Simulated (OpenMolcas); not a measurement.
# Ni⁴⁺ among point charges: CASSCF and CASPT2 levels and susceptibility

How does a field of 6 point charges split the states of Ni⁴⁺, and what χT follows?

The numbers are computed with OpenMolcas 26.06 (state-averaged CASSCF and CASPT2, spin-orbit coupling by RASSI with atomic mean-field integrals), except any that are marked as measured or tabulated.

### Step 1. The system

| Quantity | Value |
| --- | --- |
| Species | Ni⁴⁺ (nickel, Z = 28, 24 electrons) |
| Basis | ANO-RCC-VDZP [5s4p2d1f], 34 functions |
| Scalar Hamiltonian | DKH2, point nucleus |
| Inactive shells | 1s 2s 2p 3s 3p |
| Active space | 6 electrons in 5 orbitals (3d) |
| Some configurations of this space | 3d⁶ |
| Orbitals | optimised for each spin and parity, averaged over all roots |

Outer shells as boxes (Hund's rule):

3d6
```
3d [↑↓][↑ ][↑ ][↑ ][↑ ]
```

The ion sits among 6 point charges of -2.2 e arranged as an octahedron (Oh), 2.13 Å from the ion.

The work runs as a chain of OpenMolcas steps in one folder; each step below is one input file. Labels, J, g values, rates, χT and fits are worked out afterwards by a script from the matrices that RASSI stores. The input lists half of the charges; inversion (Group=XYZ) makes the rest.

### Step 2. Basis and integrals

Input file a.inp:

```
&GATEWAY
Coord
1

Ni 0.0 0.0 0.0
Basis=ANO-RCC-VDZP
Group=XYZ
NoMove
AngMom=0.0 0.0 0.0
AMFI
XField
3 Angstrom 0
2.130000 0.000000 0.000000 -2.200000
0.000000 2.130000 0.000000 -2.200000
0.000000 0.000000 2.130000 -2.200000
&SEWARD
```

The run is started by

```sh
> OMP_NUM_THREADS=1 MOLCAS_MEM=1689 MOLCAS_PROJECT=a pymolcas a.inp > a.log
```

Standard output:

```text
Basis set label: NI.ANO-RCC...5S4P2D1F.

      Electronic valence basis set:
      ------------------
      Associated Effective Charge  28.000000 au
      Associated Actual Charge     28.000000 au
      Nuclear Model: Point charge

      Shell  nPrim  nBasis  Cartesian Spherical Contaminant
         s      21       5        X
         p      15       4        X
         d      10       2                 X
         f       6       1                 X
                  Relativistic Douglas-Kroll-Hess integrals:
                    - DKH order of Hamiltonian: 2
                    - DKH order of Properties : 0
                  Atomic mean-field integrals
```

### Step 3. CASSCF: quintets of even parity, 5 roots

Input file a.inp:

```
&RASSCF
FileOrb=start.orb
Symmetry=1
Spin=5
nActEl=6 0 0
Inactive=3 6
Ras2=5 0
CIRoot=5 5 1
SDav=5
CIMx=300
Iter=120 100
PrWF=0.3
OrbListing=Nothing
MaxOrb=0
>>> COPY $Project.JobIph JOB001
```

The run is started by

```sh
> OMP_NUM_THREADS=1 MOLCAS_MEM=1689 MOLCAS_PROJECT=a pymolcas a.inp > a.log
```

start.orb holds the contracted functions of the basis, ordered by shell, or the orbitals of the step before.

Standard output (excerpt; [...] marks lines left out):

```text
[...]
      Number of active orbitals                  5
[...]
      Spin quantum number                      2.0
[...]
      Active orbitals                            5   0
[...]
      Number of CSFs                             5
      Number of root(s) required                 5
[...]
      Convergence after  8 iterations
[...]
      Natural orbitals and occupation numbers for root  1
      sym 1:   2.000000   1.000000   1.000000   1.000000   1.000000
      Natural orbitals and occupation numbers for root  2
      sym 1:   1.000000   2.000000   1.000000   1.000000   1.000000
      Natural orbitals and occupation numbers for root  3
      sym 1:   1.000000   2.000000   1.000000   1.000000   1.000000
::    RASSCF root number  1 Total energy:  -1528.12325580
::    RASSCF root number  2 Total energy:  -1528.12325580
::    RASSCF root number  3 Total energy:  -1528.12325580
::    RASSCF root number  4 Total energy:  -1528.11453879
::    RASSCF root number  5 Total energy:  -1528.11453879
```

### Step 4. Reference wave functions, triplets of even parity, 45 roots

Input file a.inp:

```
&RASSCF
FileOrb=start.orb
Symmetry=1
Spin=3
nActEl=6 0 0
Inactive=3 6
Ras2=5 0
CIRoot=45 45 1
SDav=45
CIMx=300
Iter=120 100
PrWF=0.3
OrbListing=Nothing
MaxOrb=0
>>> COPY $Project.JobIph JOB002
```

Standard output (excerpt; [...] marks lines left out):

```text
[...]
      Number of active orbitals                  5
[...]
      Spin quantum number                      1.0
[...]
      Active orbitals                            5   0
[...]
      Number of CSFs                            45
      Number of root(s) required                45
[...]
      Convergence after  7 iterations
[...]
      Natural orbitals and occupation numbers for root  1
      sym 1:   1.370728   1.494822   0.675221   1.565191   0.894037
      Natural orbitals and occupation numbers for root  2
      sym 1:   1.374420   1.492427   0.680645   1.564174   0.888334
      Natural orbitals and occupation numbers for root  3
      sym 1:   1.547371   1.560129   1.003396   1.317129   0.571975
::    RASSCF root number  1 Total energy:  -1527.99273496
::    RASSCF root number  2 Total energy:  -1527.99273496
::    RASSCF root number  3 Total energy:  -1527.99273496
[...]
::    RASSCF root number 27 Total energy:  -1527.94921959
::    RASSCF root number 28 Total energy:  -1527.94921959
::    RASSCF root number 29 Total energy:  -1527.94921959
::    RASSCF root number 30 Total energy:  -1527.94838420
```

### Step 5. CASSCF: singlets of even parity, 50 roots

Input file a.inp:

```
&RASSCF
FileOrb=start.orb
Symmetry=1
Spin=1
nActEl=6 0 0
Inactive=3 6
Ras2=5 0
CIRoot=50 50 1
SDav=50
CIMx=300
Iter=120 100
PrWF=0.3
OrbListing=Nothing
MaxOrb=0
>>> COPY $Project.JobIph JOB003
```

Standard output (excerpt; [...] marks lines left out):

```text
[...]
      Number of active orbitals                  5
[...]
      Spin quantum number                      0.0
[...]
      Active orbitals                            5   0
[...]
      Number of CSFs                            50
      Number of root(s) required                50
[...]
      Convergence after  7 iterations
[...]
      Natural orbitals and occupation numbers for root  1
      sym 1:   0.314741   1.790172   0.314741   1.790172   1.790172
      Natural orbitals and occupation numbers for root  2
      sym 1:   1.842323   1.829984   0.308233   1.020018   0.999442
      Natural orbitals and occupation numbers for root  3
      sym 1:   0.445483   1.693945   0.860411   1.845025   1.155136
::    RASSCF root number  1 Total energy:  -1527.93176950
::    RASSCF root number  2 Total energy:  -1527.92823952
::    RASSCF root number  3 Total energy:  -1527.92823952
[...]
::    RASSCF root number 27 Total energy:  -1527.85431203
::    RASSCF root number 28 Total energy:  -1527.85431203
::    RASSCF root number 29 Total energy:  -1527.81936983
::    RASSCF root number 30 Total energy:  -1527.81796947
```

### Step 6. RASSI: spin-orbit coupling between the states

Input file a.inp:

```
&RASSI
NrOfJobIphs=3 5 45 50
1 2 3 4 5
1 2 3 4 5 6 7 8 9 10 11 12 13 14 15 16 17 18 19 20 21 22 23 24 25 26 27
28 29 30 31 32 33 34 35 36 37 38 39 40 41 42 43 44 45
1 2 3 4 5 6 7 8 9 10 11 12 13 14 15 16 17 18 19 20 21 22 23 24 25 26 27
28 29 30 31 32 33 34 35 36 37 38 39 40 41 42 43 44 45 46 47 48 49 50
IphNames
JOB001
JOB002
JOB003
EJob
SpinOrbit
DIPRint=1.0
SOCoupling=1000.0
Subsets=2
Property=9
'ANGMOM' 1 'ANGMOM' 2 'ANGMOM' 3 'MLTPL  1' 1 'MLTPL  1' 2 'MLTPL  1' 3
'AMFI' 1 'AMFI' 2 'AMFI' 3
SOProperty=3
'ANGMOM' 1 'ANGMOM' 2 'ANGMOM' 3
```

Standard output:

```text
SPIN-FREE ENERGIES:
  (Shifted by EMIN (a.u.) =      -1528.1232557952)

 SF State       Relative EMIN(au)   Rel lowest level(eV)    D:o, cm**(-1)      L_eff

     1             0.0000000000        0.0000000000              0.0000         2.0
     2             0.0000000000        0.0000000000              0.0000         2.0
     3             0.0000000000        0.0000000000              0.0000         2.0
     4             0.0087170031        0.2372017386           1913.1610         2.0
     5             0.0087170031        0.2372017386           1913.1610         2.0
     6             0.1305208346        3.5516528425          28646.0121         4.9
     7             0.1305208346        3.5516528425          28646.0121         4.9
     8             0.1305208346        3.5516528425          28646.0121         4.9
     9             0.1329703754        3.6183082455          29183.6241         5.0
    10             0.1329703754        3.6183082455          29183.6241         5.0
    11             0.1329703754        3.6183082455          29183.6241         5.0
    12             0.1377507084        3.7483877308          30232.7859         4.8
    13             0.1377507084        3.7483877308          30232.7859         4.8
    14             0.1377507084        3.7483877308          30232.7859         4.8
    15             0.1385781590        3.7709038098          30414.3904         5.0
    16             0.1385781590        3.7709038098          30414.3904         5.0
    17             0.1493239386        4.0633113691          32772.8164         2.1
    18             0.1493239386        4.0633113691          32772.8164         2.1
    19             0.1493239386        4.0633113691          32772.8164         2.1
    20             0.1558581443        4.2411161640          34206.9088         3.1
    21             0.1558581443        4.2411161640          34206.9088         3.1
    22             0.1558581443        4.2411161640          34206.9088         3.1
    23             0.1575548151        4.2872849299          34579.2850         3.0
    24             0.1575548151        4.2872849299          34579.2850         3.0
    25             0.1575548151        4.2872849299          34579.2850         3.0
    26             0.1580824122        4.3016415773          34695.0791         3.0
    27             0.1667573747        4.5376993322          36599.0133         4.0
    28             0.1667573747        4.5376993322          36599.0133         4.0
    29             0.1667573747        4.5376993322          36599.0133         4.0
    30             0.1711187819        4.6563792686          37556.2316         4.0
    31             0.1711187819        4.6563792686          37556.2316         4.0
    32             0.1740362058        4.7357664173          38196.5321         3.9
    33             0.1740362058        4.7357664173          38196.5321         3.9
    34             0.1740362058        4.7357664173          38196.5321         3.9
    35             0.1748715971        4.7584985718          38379.8793         4.0
    51             0.1914862906        5.2106074133          42026.3830         5.6
    52             0.1950162751        5.3066631868          42801.1251         5.8
    53             0.1950162751        5.3066631868          42801.1251         5.8
    54             0.1950162751        5.3066631868          42801.1251         5.8
    55             0.1984570026        5.4002901522          43556.2775         6.0
Eigenvalues of complex Hamiltonian:
   -----------------------------------
  (Shifted by EMIN (a.u.) =      -1528.1232557952)

 SO State       Relative EMIN(au)   Rel lowest level(eV)    D:o, cm**(-1)     J-value

     1            -0.0036376620        0.0000000000              0.0000         3.1
     2            -0.0036376620        0.0000000000              0.0000         3.2
     3            -0.0036376620        0.0000000000              0.0000         3.0
     4            -0.0024688646        0.0318045992            256.5214         3.2
     5            -0.0024688646        0.0318045992            256.5214         2.7
     6            -0.0021566171        0.0403012845            325.0518         3.3
     7            -0.0021566171        0.0403012845            325.0518         2.6
     8            -0.0021566171        0.0403012845            325.0518         2.9
     9            -0.0010118961        0.0714507318            576.2890         2.9
    10             0.0006200700        0.1158587911            934.4642         2.1
    11             0.0006200700        0.1158587911            934.4642         2.7
    12             0.0006200700        0.1158587911            934.4642         2.1
    13             0.0013991533        0.1370587275           1105.4532         2.1
    14             0.0013991533        0.1370587275           1105.4532         2.1
    15             0.0013991533        0.1370587275           1105.4532         1.8
    16             0.0084985127        0.3302421388           2663.5825         2.4
    17             0.0090406504        0.3449944565           2782.5679         1.9
    18             0.0090406504        0.3449944565           2782.5679         2.2
    19             0.0090406504        0.3449944565           2782.5679         2.2
    20             0.0094768350        0.3568636439           2878.2994         1.6
    21             0.0094768350        0.3568636439           2878.2994         2.1
    22             0.0101530235        0.3752636705           3026.7056         1.5
    23             0.0101530235        0.3752636705           3026.7056         1.5
    24             0.0101530235        0.3752636705           3026.7056         1.3
    25             0.0107242956        0.3908087766           3152.0854         1.0
    26             0.1284101778        3.5932047733          28981.1510         4.8
    27             0.1284101778        3.5932047733          28981.1510         4.4
    28             0.1286580638        3.5999500948          29035.5557         4.8
    29             0.1286580638        3.5999500948          29035.5557         3.6
    30             0.1286580638        3.5999500948          29035.5557         5.1
    31             0.1307637623        3.6572490706          29497.7031         3.7
    32             0.1307637623        3.6572490706          29497.7031         4.2
    33             0.1307637623        3.6572490706          29497.7031         3.8
    34             0.1307677736        3.6573582236          29498.5834         4.8
    35             0.1309227642        3.6615757327          29532.6000         3.4
    36             0.1317516959        3.6841321134          29714.5294         4.4
    37             0.1317516959        3.6841321134          29714.5294         4.4
    38             0.1317516959        3.6841321134          29714.5294         4.3
    39             0.1330020732        3.7181566105          29988.9555         3.8
    40             0.1330020732        3.7181566105          29988.9555         3.8
    41             0.1330020732        3.7181566105          29988.9555         3.2
Weights of the five most important spin-orbit-free states for each spin-orbit state.

 SO State  Total energy (au)           Spin-free states, spin, and weights
 -------------------------------------------------------------------------------------------------------
    1        -0.003638       3 2.0  0.3320    1 2.0  0.3251    2 2.0  0.3133    4 2.0  0.0148    5 2.0  0.0127
    2        -0.003638       1 2.0  0.3358    2 2.0  0.3261    3 2.0  0.3085    5 2.0  0.0195    4 2.0  0.0079
    3        -0.003638       2 2.0  0.3311    3 2.0  0.3298    1 2.0  0.3095    4 2.0  0.0185    5 2.0  0.0089
    4        -0.002469       3 2.0  0.4465    2 2.0  0.4172    4 2.0  0.0467    5 2.0  0.0467    1 2.0  0.0404
    5        -0.002469       1 2.0  0.5624    2 2.0  0.1856    3 2.0  0.1562    4 2.0  0.0467    5 2.0  0.0467
    6        -0.002157       3 2.0  0.4254    2 2.0  0.4214    5 2.0  0.0714    1 2.0  0.0547    4 2.0  0.0248
    7        -0.002157       1 2.0  0.5506    3 2.0  0.2008    2 2.0  0.1502    4 2.0  0.0674    5 2.0  0.0288
    8        -0.002157       2 2.0  0.3299    1 2.0  0.2963    3 2.0  0.2753    4 2.0  0.0521    5 2.0  0.0441
    9        -0.001012       2 2.0  0.2622    1 2.0  0.2622    3 2.0  0.2622    5 2.0  0.1053    4 2.0  0.1053
   10         0.000620       1 2.0  0.4439    3 2.0  0.4097    2 2.0  0.0753    5 2.0  0.0518    4 2.0  0.0176
   11         0.000620       3 2.0  0.4446    2 2.0  0.4428    4 2.0  0.0686    1 2.0  0.0415    5 2.0  0.0009
   12         0.000620       1 2.0  0.4435    2 2.0  0.4108    3 2.0  0.0746    5 2.0  0.0515    4 2.0  0.0180
```

These steps took 25 s in all on 1 thread of Arm Neoverse V1, shared host.

Spin-free states, with their symmetry labels:

```
state  degeneracy  E (cm-1)  free-ion L (%)
  5T2           3         0         D (100)
   5E           2      1913         D (100)
  3T1           3     28646          H (94)
  3T2           3     29184          H (97)
  3T1           3     30233          H (89)
   3E           2     30414          H (99)
  3T1           3     32773          P (75)
  3T2           3     34207          F (92)
  3T1           3     34579          F (71)
  3A2           1     34695         F (100)
  3T2           3     36599          G (95)
   3E           2     37556          G (99)
  3T1           3     38197          G (92)
  3A1           1     38380         G (100)
  1A1           1     42026          I (76)
  1T1           3     42801          I (87)
  1T2           3     43556          I (99)
  1A2           1     44912         I (100)
   1E           2     44977          I (78)
  1T2           3     45146          I (96)
  1A1           1     45916          G (73)
  1T1           3     46391          G (87)
   1E           2     46823          G (79)
  3T2           3     47743         D (100)
```

With spin-orbit coupling:

```csv
E (cm-1),Degeneracy,Label,2S+1
0.0,3,T2,5
256.5,2,E,5
325.1,3,T1,5
576.3,1,A1,5
934.5,3,T1,5
1105,3,T2,5
2664,1,A2,5
2783,3,T2,5
2878,2,E,5
3027,3,T1,5
3152,1,A1,5
28981,2,E,3
29036,3,T2,3
29498,3,T1,3
29499,1,A2,3
29533,1,A1,3
29715,3,T2,3
29989,3,T1,3
30117,2,E,3
30651,1,A1,3
30657,3,T1,3
30677,3,T2,3
30909,2,E,3
31090,3,T1,3
```

The table of states holds 24 of 43 computed; the rest, higher up, is left out.

Powder χT (cm³ K/mol): 3.52 at 2 K, 3.55 at 5 K, 3.59 at 10 K, 3.68 at 20 K, 3.96 at 50 K, 4.36 at 100 K, 4.63 at 150 K, 4.78 at 200 K, 4.87 at 250 K, 4.91 at 300 K.

Orbitals of the lowest block (energies include the constant potential of the surroundings):

```
shell     space  energy (hartree)  mean occupation  ⟨r²⟩ (bohr²)
   1s  inactive         -307.7612            2.000       0.00389
   2s  inactive          -37.6685            2.000        0.0700
   2p  inactive          -32.1272            6.000        0.0566
   3s  inactive           -3.9902            2.000         0.627
   3p  inactive           -2.2665            6.000         0.681
   3d      RAS2                              6.000         0.889
```

(Part 1 of 2 ends here.)
